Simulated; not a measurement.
# CaAsPt: relaxation and properties, part 2 of 3

The task, for CaAsPt: relax cell and atoms and see whether it has a gap, which orbitals make up the states near it and how charge is shared.

DFT PBEsol, scalar-relativistic, plane waves, PAW. Earlier steps stand in the parts before.

## (3) The relaxation

input.yaml reads:

```yaml
crystal:
  lattice:
    - [-2.0954585047, 2.0954585047, 22.0194127163]
    - [2.0954585047, -2.0954585047, 22.0194127163]
    - [2.0954585047, 2.0954585047, -22.0194127163]
  atoms:
    - { symbol: Ca, position: [0.50048558, 0.00048558, 0.5] }
    - { symbol: Ca, position: [0.75048558, 0.75048558, 0.0] }
    - { symbol: Ca, position: [0.33420631, 0.83420631, 0.5] }
    - { symbol: Ca, position: [0.58420631, 0.58420631, 0.0] }
    - { symbol: Ca, position: [0.66716147, 0.16716147, 0.5] }
    - { symbol: Ca, position: [0.91716147, 0.91716147, 0.0] }
    - { symbol: As, position: [0.80637846, 0.30637845, 0.5] }
    - { symbol: As, position: [0.22286489, 0.22286489, 0.0] }
    - { symbol: As, position: [0.97286489, 0.47286489, 0.5] }
    - { symbol: As, position: [0.05637845, 0.05637845, 0.0] }
    - { symbol: As, position: [0.38992902, 0.38992902, 0.0] }
    - { symbol: As, position: [0.13992902, 0.63992902, 0.5] }
    - { symbol: Pt, position: [0.11174729, 0.11174729, 0.0] }
    - { symbol: Pt, position: [0.86174729, 0.36174729, 0.5] }
    - { symbol: Pt, position: [0.02790025, 0.52790026, 0.5] }
    - { symbol: Pt, position: [0.44533222, 0.44533222, 0.0] }
    - { symbol: Pt, position: [0.19533222, 0.69533222, 0.5] }
    - { symbol: Pt, position: [0.27790026, 0.27790026, 0.0] }
basis:
  ecutwfc: 420
kpoints:
  mp_grid: { grid: [12, 12, 12] }
hamiltonian:
  xc: pbesol
scf:
  occupations: { method: gaussian, width: 0.1 }
output:
  forces: true
  stress: true
  eigenvalues: true
  write_density: true
  write_potential: true
  elf: true
  volumetric_format: npy
relax:
  adjacent_minimum: "off"
  f_tol: 0.005
  max_steps: 80
  cell: { stress_tol: 0.05 }
```

Started as:

```sh
> dft run input.yaml --threads 8 --pin off --max-ram 22528MiB --backend cpu --events-out ev --progress --plain --runs-dir out
```

What it wrote:

```text
Warning: RAYON_NUM_THREADS=8 ignored (pool sized by the plan → 8); use --threads N
basis.fft_grid_basis auto: the FFT boxes are laid along the combinations [[1, -1, 0], [0, 1, 0], [1, 0, 1]] of the cell's own vectors, 5.927, 22.218 and 4.191 Å long. The dense box has 40×150×30 points. Along the cell's own vectors, as sized, it would have 150×150×150, 18.75 times as many. Of the 8 symmetry operations that the crystal satisfies within crystal.symmetry.tolerance (time reversal apart; of a slab, those that keep its plane) the dense box along the cell's own vectors carries 8, and the one as laid loses 7 of those. basis.fft_grid_basis: typed keeps the cell's own vectors: state it where this run's energies or levels are differenced outside the engine with another run's, or held beside a run that keeps those vectors. Those combinations have planes normal to reciprocal vector 3, as the cell's own vectors have. Each planar average written beside output.write_density, output.write_potential has a row for each plane of the box: 30. The volumetric files lie along those combinations, not along the cell's own vectors: a cube or XSF file states them, and fields.json those of NumPy files.
Engine: dft, x86_64-unknown-linux-gnu
Pseudopotentials: kind: paw
Pseudopotential: Ca, paw, valence charge 10, recommended cutoff 420 eV (normal), Ca.paw
Pseudopotential: As, paw, valence charge 15, recommended cutoff 420 eV (normal), As.paw
Pseudopotential: Pt, paw, valence charge 18, recommended cutoff 420 eV (normal), Pt.paw
Functional definition: PBEsol
  exchange = pbesol_x
  correlation = pbesol_c
Crystal: 18 atoms, lattice volume = 386.744 Å³
Basis set: ecut = 420 eV, 7501 PW (Γ), FFT grids on a1−a2, a2, a1+a3, exchange–correlation on 80×300×60 points (8 copies of the dense FFT grid, shifted against one another)
Bands: 155, of which v1, the nominal top of the filled ones, is band 129 counted from 1 (128 counted from 0)
Symmetry: 8 space group operations
Space group: I41md (ITA 109), of the structure as read, at distance tolerance 7.3e-5 Å
k-points: 163 of 1728 (time reversal used)
Non-local potential: Ca, projectors of the file, l = 0: 3, l = 1: 2, l = 2: 2
Non-local potential: As, projectors of the file, l = 0: 2, l = 1: 2, l = 2: 3, l = 3: 1
Non-local potential: Pt, projectors of the file, l = 0: 3, l = 1: 2, l = 2: 2, l = 3: 1
PAW form: soft (Blöchl's): semilocal exchange-correlation on the pseudo side does not see the compensation charge
PAW frozen core: Ca, regenerated for the run's functional, and the local potential with it (the file was generated under x = pbe(κ = 0.804, μ = 0.2195149727645171), c = pbe(β = 0.06672455060314922))
PAW frozen core: As, regenerated for the run's functional, and the local potential with it (the file was generated under x = pbe(κ = 0.804, μ = 0.2195149727645171), c = pbe(β = 0.06672455060314922))
PAW frozen core: Pt, regenerated for the run's functional, and the local potential with it (the file was generated under x = pbe(κ = 0.804, μ = 0.2195149727645171), c = pbe(β = 0.06672455060314922))
PAW one-centre angular grid: Ca, 110 points (default); XC on 64 Gauss nodes
PAW one-centre angular grid: As, 590 points (default); XC on 64 Gauss nodes
PAW one-centre angular grid: Pt, 590 points (default); XC on 64 Gauss nodes
Initial density: superposition of atomic densities (neutral atoms: chi_scale 0, normalization atom), corrected by the library's trained network
Initial wavefunctions: pseudopotential atomic-orbital guess
Functional: x = pbesol(κ = 0.804, μ = 0.12345679012345678), c = pbesol(β = 0.046)
SCF iter   1: F=—  HF=-113961.542510 eV  |F-HF|=—  |Δ(HF+E_count)|=         —  Δρ=3.42e-3  dr2=4.74e-2  ethr=1.77e-3  ⟨swp⟩=8.0  Hψ=104665  notcnv=0  defer=1040
preconditioner: auto → Kerker (q_TF=auto, 2.550 Å⁻¹)  [metal: Δε(μ)=0.002 eV  Ē_g=11.784 eV  σ=0.100 eV  W_gap=0.01  n_scr=108 (ndim 8)  ℏωp=22.2 eV  f_vac=0.000  D(μ)=6.64/eV (n_scr^D=36)]
SCF iter   2: F=—  HF=-113961.538169 eV  |F-HF|=—  |Δ(HF+E_count)|=   4.34e-3  Δρ=1.94e-3  dr2=1.46e-2  ethr=1.84e-5  ⟨swp⟩=2.2  Hψ=39827  notcnv=0  defer=1101
SCF iter   3: F=—  HF=-113961.536567 eV  |F-HF|=—  |Δ(HF+E_count)|=   1.60e-3  Δρ=7.72e-4  dr2=4.66e-3  ethr=5.67e-6  ⟨swp⟩=2.1  Hψ=32716  notcnv=0  defer=1101
SCF iter   4: F=—  HF=-113961.536190 eV  |F-HF|=—  |Δ(HF+E_count)|=   3.77e-4  Δρ=2.63e-4  dr2=9.27e-4  ethr=1.81e-6  ⟨swp⟩=2.7  Hψ=36337  notcnv=0  defer=1101
SCF iter   5: F=—  HF=-113961.536132 eV  |F-HF|=—  |Δ(HF+E_count)|=   5.77e-5  Δρ=9.33e-5  dr2=1.87e-4  ethr=3.59e-7  ⟨swp⟩=2.0  Hψ=27903  notcnv=0  defer=1101
SCF iter   6: F=—  HF=-113961.536108 eV  |F-HF|=—  |Δ(HF+E_count)|=   2.38e-5  Δρ=4.97e-5  dr2=1.74e-5  ethr=7.23e-8  ⟨swp⟩=2.0  Hψ=29454  notcnv=0  defer=1101
SCF iter   7: F=—  HF=-113961.535831 eV  |F-HF|=—  |Δ(HF+E_count)|=   2.78e-4  Δρ=3.04e-5  dr2=1.42e-5  ethr=6.76e-9  ⟨swp⟩=2.0  Hψ=42278  notcnv=0  defer=1101
SCF iter   8: F=—  HF=-113961.535829 eV  |F-HF|=—  |Δ(HF+E_count)|=   1.33e-6  Δρ=7.60e-6  dr2=6.12e-7  ethr=5.52e-9  ⟨swp⟩=2.0  Hψ=35908  notcnv=0  defer=1101
SCF iter   9: F=-113961.535829 eV  HF=-113961.535829 eV  |F-HF|=7.80e-8  |Δ(HF+E_count)|=   7.89e-9  Δρ=2.50e-6  dr2=8.68e-8  ethr=3.88e-11  ⟨swp⟩=13.2  Hψ=190695  notcnv=0
SCF 1 converged in 9 iterations: F = -113961.535829 eV  dr2 = 8.68e-8
relax step   1: F+E_penalty+E_count = -113961.53582929 eV  Δ(F+E_penalty+E_count) = +0.000e0 eV  max|allowed force component| = 3.628e-2 eV/Å  Δτ_max = 0.0000 Å  P = -1.825 GPa  Ω = 386.744 Å³  (9 SCF iters, dr2 threshold 1.00e-7 eV, accepted)
[... 15 lines left out ...]
relax step   2: F+E_penalty+E_count = -113961.57354920 eV  Δ(F+E_penalty+E_count) = -3.772e-2 eV  max|allowed force component| = 9.417e-3 eV/Å  Δτ_max = 0.0024 Å  P = +0.802 GPa  Ω = 376.029 Å³  energy of the carried Pulay correction = +1.610e-3 eV  (7 SCF iters, dr2 threshold 1.80e-6 eV, accepted)
[... 11 lines left out ...]
relax step   3: F+E_penalty+E_count = -113961.58056077 eV  Δ(F+E_penalty+E_count) = -7.012e-3 eV  max|allowed force component| = 5.825e-3 eV/Å  Δτ_max = 0.0009 Å  P = -0.028 GPa  Ω = 379.214 Å³  energy of the carried Pulay correction = +1.127e-3 eV  (6 SCF iters, dr2 threshold 1.80e-6 eV, accepted)
[... 11 lines left out ...]
relax step   4: F+E_penalty+E_count = -113961.58059175 eV  Δ(F+E_penalty+E_count) = -3.099e-5 eV  max|allowed force component| = 2.315e-3 eV/Å  Δτ_max = 0.0004 Å  P = -0.001 GPa  Ω = 379.093 Å³  energy of the carried Pulay correction = +1.145e-3 eV  (7 SCF iters, dr2 threshold 2.12e-9 eV, accepted)
[... 10 lines left out ...]
relax step   5: F+E_penalty+E_count = -113961.57944994 eV  Δ(F+E_penalty+E_count) = +1.142e-3 eV  max|allowed force component| = 2.339e-3 eV/Å  Δτ_max = 0.0000 Å  P = -0.000 GPa  Ω = 379.093 Å³  stress off target by 4.10e-3 GPa  SCF on the basis re-selected at this cell (its energy is not comparable with the rows above)  (6 SCF iters)
basis re-selected at this cell: Δ(F+E_penalty+E_count) = +1.142e-3 eV, ΔP = +0.001 GPa vs the last step (what re-selecting the basis moved, of the pressure what is left beyond the Pulay correction that the steps carried, after the strain that the cell walked since its last selection, with what the two solves' SCF thresholds leave and, on support functions, any second-order correction that the steps lacked; it is no measure of the basis error at this ecutwfc). This SCF's stress stands 4.10e-3 GPa from its target on what of the cell is left free (relax.cell.stress_tol is 5.00e-2 GPa) and its largest allowed force component is 2.34e-3 eV/Å (relax.f_tol is 5.00e-3 eV/Å): within both
SCF converged after 6 iterations
Free energy (F): -113961.579450 eV
Harris-Foulkes:  -113961.579450 eV  (|F-HF|=4.37e-11)
Internal energy: -113961.546835 eV  (E = F + TS)
E sigma→0 (E₀):  -113961.563142 eV
Entropy (-TS):   -0.032615 eV (-1.812 meV/atom)
Fermi energy:    12.347951 eV
--- Per-component energies (eV) ---
  E_band       = -3708.089787
  E_kinetic    = 6138.429709
  E_local      = -28638.699871  (includes V_loc(G=0)·N_el)
  E_nonlocal   = -2398.200790
  E_hartree    = 12643.755700
  E_xc         = -2858.071647
  E_vxc        = -3324.073783  (∫ρ·V_xc dr)
  E_paw        = -71690.029518  (= ΣΔE_a)
  E_vpaw       = -773.057624  (= ΣTr[D̂ρ^β])
  E_aug_tail   = 0.001153  (compensation charges beyond the density's cutoff)
  E_ewald      = -27166.964796
  E_core_change = 8.233225  (= ΣΔE_core)
  E_smearing   = -0.032615  (= −TS)
  E_closure    = -0.000000  (closes the sum)
  Σ components = -113961.579450   (vs F -113961.579450, Δ=0.00e0)
--- Forces (eV/Å), atoms counted from 1 ---
  atom   1  Ca    -0.00000000    -0.00000000    -0.00008861
  atom   2  Ca     0.00000000     0.00000000    -0.00008861
  atom   3  Ca    -0.00000000     0.00000000     0.00020406
  atom   4  Ca     0.00000000     0.00000000     0.00020406
  atom   5  Ca     0.00000000    -0.00000000    -0.00026290
  atom   6  Ca     0.00000000     0.00000000    -0.00026290
  atom   7  As    -0.00000000    -0.00000000     0.00035595
  atom   8  As     0.00000000    -0.00000000     0.00211848
  atom   9  As    -0.00000000     0.00000000     0.00211848
  atom  10  As     0.00000000     0.00000000     0.00035595
  atom  11  As    -0.00000000    -0.00000000    -0.00010342
  atom  12  As    -0.00000000    -0.00000000    -0.00010342
  atom  13  Pt     0.00000000    -0.00000000     0.00094344
  atom  14  Pt    -0.00000000     0.00000000     0.00094344
  atom  15  Pt    -0.00000000    -0.00000000    -0.00082816
  atom  16  Pt    -0.00000000     0.00000000    -0.00233932
  atom  17  Pt    -0.00000000    -0.00000000    -0.00233932
  atom  18  Pt    -0.00000000     0.00000000    -0.00082816
  max |Σ_I F_I| component: 9.74e-7 eV/Å
--- Stress (GPa, compression-positive) ---
        0.001766       0.000000      -0.000000
        0.000000       0.001766       0.000000
       -0.000000      -0.000000      -0.004100
  P = ⅓ Tr σ = -0.0002 GPa (-0.002 kbar)
--- Band table (eV; the first three rows and the last of 163) ---
  k-point 0: bands = ["-85.9792", "-85.9792", "-85.9575", "-85.9575", "-85.8822", "-85.8822", "-40.3127", "-40.3127", "-40.2936", "-40.2936", "-40.2842", "-40.2842", "-40.2811", "-40.2811", "-40.2028", "-40.2028", "-40.1948", "-40.1948", "-39.9948", "-39.9948", "-39.9729", "-39.9729", "-39.9168", "-39.9168", "-28.1565", "-28.1565", "-28.1267", "-28.1267", "-28.1089", "-28.1089", "-23.2489", "-23.2489", "-23.2479", "-23.2479", "-23.2430", "-23.2430", "-23.2361", "-23.2361", "-23.2357", "-23.2357", "-23.1979", "-23.1979", "-23.1977", "-23.1977", "-23.1780", "-23.1780", "-23.1759", "-23.1758", "-23.1758", "-23.1758", "-23.1757", "-23.1757", "-23.1751", "-23.1751", "-23.1586", "-23.1586", "-23.1572", "-23.1572", "-23.1541", "-23.1541", "-9.3098", "-9.3023", "-9.2726", "-9.2557", "-9.2545", "-9.2545", "-9.2480", "-9.2480", "-9.2326", "-9.2293", "-9.2293", "-9.2257", "-9.2257", "-9.2232", "-9.2080", "-9.2080", "-9.2039", "-9.2039", "0.0677", "0.2582", "0.3288", "0.7719", "0.8328", "1.0962", "6.2455", "6.3356", "6.4128", "6.6436", "6.7806", "6.9214", "7.1164", "7.1164", "7.4091", "7.4091", "7.9128", "7.9128", "8.6399", "8.6399", "8.6685", "8.7044", "8.7710", "8.8430", "8.9770", "8.9868", "9.0083", "9.0083", "9.1477", "9.3405", "9.3665", "9.4008", "9.4008", "9.4092", "9.4636", "9.5082", "9.5366", "9.8611", "9.9815", "10.9588", "10.9588", "11.4094", "11.4094", "11.6146", "11.7919", "12.1185", "12.1185", "12.1857", "12.1857", "12.9725", "12.9725", "13.0711", "13.5127", "13.5127", "13.5672", "14.2133", "14.2387", "14.3694", "14.4145", "14.4719", "14.9688", "15.0837", "15.1579", "15.7713", "15.8365", "16.2229", "16.5702", "16.6242", "16.6242", "16.6570", "16.6686", "16.6917", "16.6917", "16.7027", "16.7664", "16.8177", "16.8177"]
[... 3 lines left out ...]
--- Relaxed structure (4 steps of the walk, 4 accepted, 1 SCFs on fresh bases) ---
  F+E_penalty+E_count = -113961.57944994 eV   max|allowed force component| = 2.339e-3 eV/Å   (the final SCF, on the basis selected at the relaxed cell)
  cell:  # Å, volume = 379.0927 Å³
    - [-2.0795436896573425, 2.0795436896573425, 21.915399193105003]
    - [2.0795436896573425, -2.0795436896573425, 21.915399193105003]
    - [2.0795436896573425, 2.0795436896573425, -21.915399193105003]
  atoms:
    - { symbol: Ca, position: [0.5005379624594266, 0.0005379624594265631, 0.5] }
    - { symbol: Ca, position: [0.7505379624594266, 0.7505379624594266, -1.2212458034961495e-17] }
    - { symbol: Ca, position: [0.33420550604780114, 0.8342055060478011, 0.5] }
    - { symbol: Ca, position: [0.5842055060478012, 0.5842055060478012, -9.590847366481974e-18] }
    - { symbol: Ca, position: [0.6671430656705477, 0.16714306567054776, 0.5] }
    - { symbol: Ca, position: [0.9171430656705477, 0.9171430656705477, -1.5091650139679802e-17] }
    - { symbol: As, position: [0.8063671426637331, 0.3063671426637331, 0.5] }
    - { symbol: As, position: [0.2228501115617753, 0.2228501115617753, -3.688055365002917e-18] }
    - { symbol: As, position: [0.9728501115617754, 0.47285011156177537, 0.5] }
    - { symbol: As, position: [0.05636714266373307, 0.05636714266373306, -9.483061521707247e-19] }
    - { symbol: As, position: [0.3899772992078531, 0.3899772992078531, -6.3025575180292864e-18] }
    - { symbol: As, position: [0.13997729920785304, 0.6399772992078531, 0.5] }
    - { symbol: Pt, position: [0.11170716567544287, 0.11170716567544287, -1.91549091288862e-18] }
    - { symbol: Pt, position: [0.8617071656754429, 0.36170716567544287, 0.5] }
    - { symbol: Pt, position: [0.027884002430714094, 0.5278840024307141, 0.5] }
    - { symbol: Pt, position: [0.44533323428270594, 0.44533323428270594, -7.307672244703181e-18] }
    - { symbol: Pt, position: [0.19533323428270577, 0.6953332342827058, 0.5] }
    - { symbol: Pt, position: [0.2778840024307141, 0.2778840024307141, -4.594401722567971e-18] }
```

It took 15 min on 8 threads of Oxide Virtual Turin-like (Zen 5), shared host; peak memory 7.1 GiB.

Step by step:

| step | energy from step 1 (eV/cell) | largest force component (eV/Å) | pressure (GPa) | volume (Å³) |
| --- | --- | --- | --- | --- |
| 1 | 0.0000 | 0.0363 | -1.82 | 386.74 |
| 2 | -0.0377 | 0.0094 | 0.80 | 376.03 |
| 3 | -0.0447 | 0.0058 | -0.03 | 379.21 |
| 4 | -0.0448 | 0.0023 | 0.00 | 379.09 |
| 5 | -0.0436 | 0.0023 | 0.00 | 379.09 |

Step 1 is the start. Step 5 repeats the geometry before it on a plane-wave basis chosen anew for that cell, so its energy need not be comparable with the rows above.

Lengths and angles in the start's conventional setting:

|  | before | after | change |
| --- | --- | --- | --- |
| a (Å) | 4.191 | 4.159 | -0.8 % |
| b (Å) | 4.191 | 4.159 | -0.8 % |
| c (Å) | 44.039 | 43.831 | -0.5 % |
| volume (Å³/atom) | 21.49 | 21.06 | -2.0 % |
| shortest distance (Å) | 2.421 | 2.404 | -0.7 % |
| space group (0.01 Å) | I4_1md | I4_1md | same |

Forces and stress were held to the start's 8 operations: a distortion of lower symmetry was not tested.

The maps below are laid out on this run's own conventional cell (a, b, c = 4.159, 4.159, 43.831 Å).

Density in a lattice plane of the grid's cell (edges 4.16 and 43.83 Å, at 0.000 of the third edge), which holds Ca and As and Pt.

Ten even steps from '0' (0.05 e/Å³) to '9' (19.63 e/Å³):
```
000000
000000
000300
000900
300000
000000
000000
000000
000000
000300
510001
400000
000000
000000
000000
001510
000400
300000
900000
000000
```
Columns run along the first of these edges and rows up along the second, over one cell in 6 and 20 even steps from the bottom left corner. Atoms in the plane (fractional): Ca at (0.50, 0.50), Ca at (0.00, 0.75), Ca at (0.50, 0.33), Ca at (0.00, 0.58), Ca at (0.50, 0.67), Ca at (0.00, 0.92), As at (0.50, 0.81), As at (0.00, 0.22), As at (0.50, 0.97), As at (0.00, 0.06), As at (0.00, 0.39), As at (0.50, 0.14), Pt at (0.00, 0.11), Pt at (0.50, 0.86), Pt at (0.50, 0.03), Pt at (0.00, 0.45), Pt at (0.50, 0.20), Pt at (0.00, 0.28).

ELF in the same plane.

Ten even steps from ' ' (0.03) to '@' (0.83):
```
  ..******..
@@--..::..--
..--++##++--
..####::####
%%@@      @@
..          
..  --@@--  
@@==  ..  ==
    ......  
    @@%%@@  
%%**--..--**
--##**..**##
::  ==@@==  
====::  ::==
====::  ::==
**++++%%++++
::==**--**==
##==--::--==
..**------**
  --++==++--
```
Columns run along the first of these edges and rows up along the second, over one cell in 6 and 20 even steps from the bottom left corner. Atoms in the plane (fractional): Ca at (0.50, 0.50), Ca at (0.00, 0.75), Ca at (0.50, 0.33), Ca at (0.00, 0.58), Ca at (0.50, 0.67), Ca at (0.00, 0.92), As at (0.50, 0.81), As at (0.00, 0.22), As at (0.50, 0.97), As at (0.00, 0.06), As at (0.00, 0.39), As at (0.50, 0.14), Pt at (0.00, 0.11), Pt at (0.50, 0.86), Pt at (0.50, 0.03), Pt at (0.00, 0.45), Pt at (0.50, 0.20), Pt at (0.00, 0.28).

Both are smooth fields of the valence electrons: close to the nuclei they are not physical.

Maxima of ELF outside the ion cores: 0.71 beside As, off the lines to its neighbours, 1.1 Å from As; 0.62 in the shell around As, 0.9 Å from As.

[end of part 2 of 3]
